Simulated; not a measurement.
# Sr3Ni: the cost of one run

Computed with an electronic-structure code (DFT PBE, scalar-relativistic, plane waves, PAW, unless a step's input says otherwise).

1 further run of the same task is left out (it didn't finish).

## Step 1: The starting structure

The structure is cubic, space group Pm-3m (No. 221). The conventional cell has a = 5.323 Å, b = 5.323 Å, c = 5.323 Å, α = 90.00°, β = 90.00°, γ = 90.00°. Sr (site symmetry 4/mmm) is surrounded by 8 Sr at 3.76 Å and 4 Ni at 3.76 Å. Ni (site symmetry m-3m) has 12 Sr at 3.76 Å as nearest neighbours.

Coordinates:

```xyz
4
Lattice="5.3232 0.0000 0.0000 0.0000 5.3232 0.0000 0.0000 0.0000 5.3232" Properties=species:S:1:pos:R:3 pbc="T T T"
Sr    2.6616    0.0000    2.6616
Sr    2.6616    2.6616    0.0000
Sr    0.0000    2.6616    2.6616
Ni    0.0000    0.0000    0.0000
```


## Step 2: One element swapped, cell strained: Zn → Ni, first probe


Input file input.yaml:

```yaml
crystal:
  lattice:
    - [5.3231935685, 0.0, 0.0]
    - [0.0, 5.3231935685, 0.0]
    - [0.0, 0.0, 5.3231935685]
  atoms:
    - { symbol: Sr, position: [0.5, 0.0, 0.5] }
    - { symbol: Sr, position: [0.5, 0.5, 0.0] }
    - { symbol: Sr, position: [0.0, 0.5, 0.5] }
    - { symbol: Ni, position: [0.0, 0.0, 0.0], spin: 2.0 }
basis:
  ecutwfc: 420
kpoints:
  mp_grid: { grid: [4, 4, 4] }
hamiltonian:
  xc: pbe
scf:
  occupations: { method: gaussian, width: 0.1 }
  lower_state_search: "off"
output:
  forces: true
  stress: true
  eigenvalues: true
  populations: true
magnetization:
  spin_polarized: true
```

Run with:

```bash
dft run input.yaml --threads 1 --pin off --max-ram 1331MiB --backend cpu --events-out ev --progress --plain --runs-dir out
```

What time and memory should one allow on 1 thread of an x86-64 CPU, shared host?

About 27 s, with a peak of 0.43 GiB.
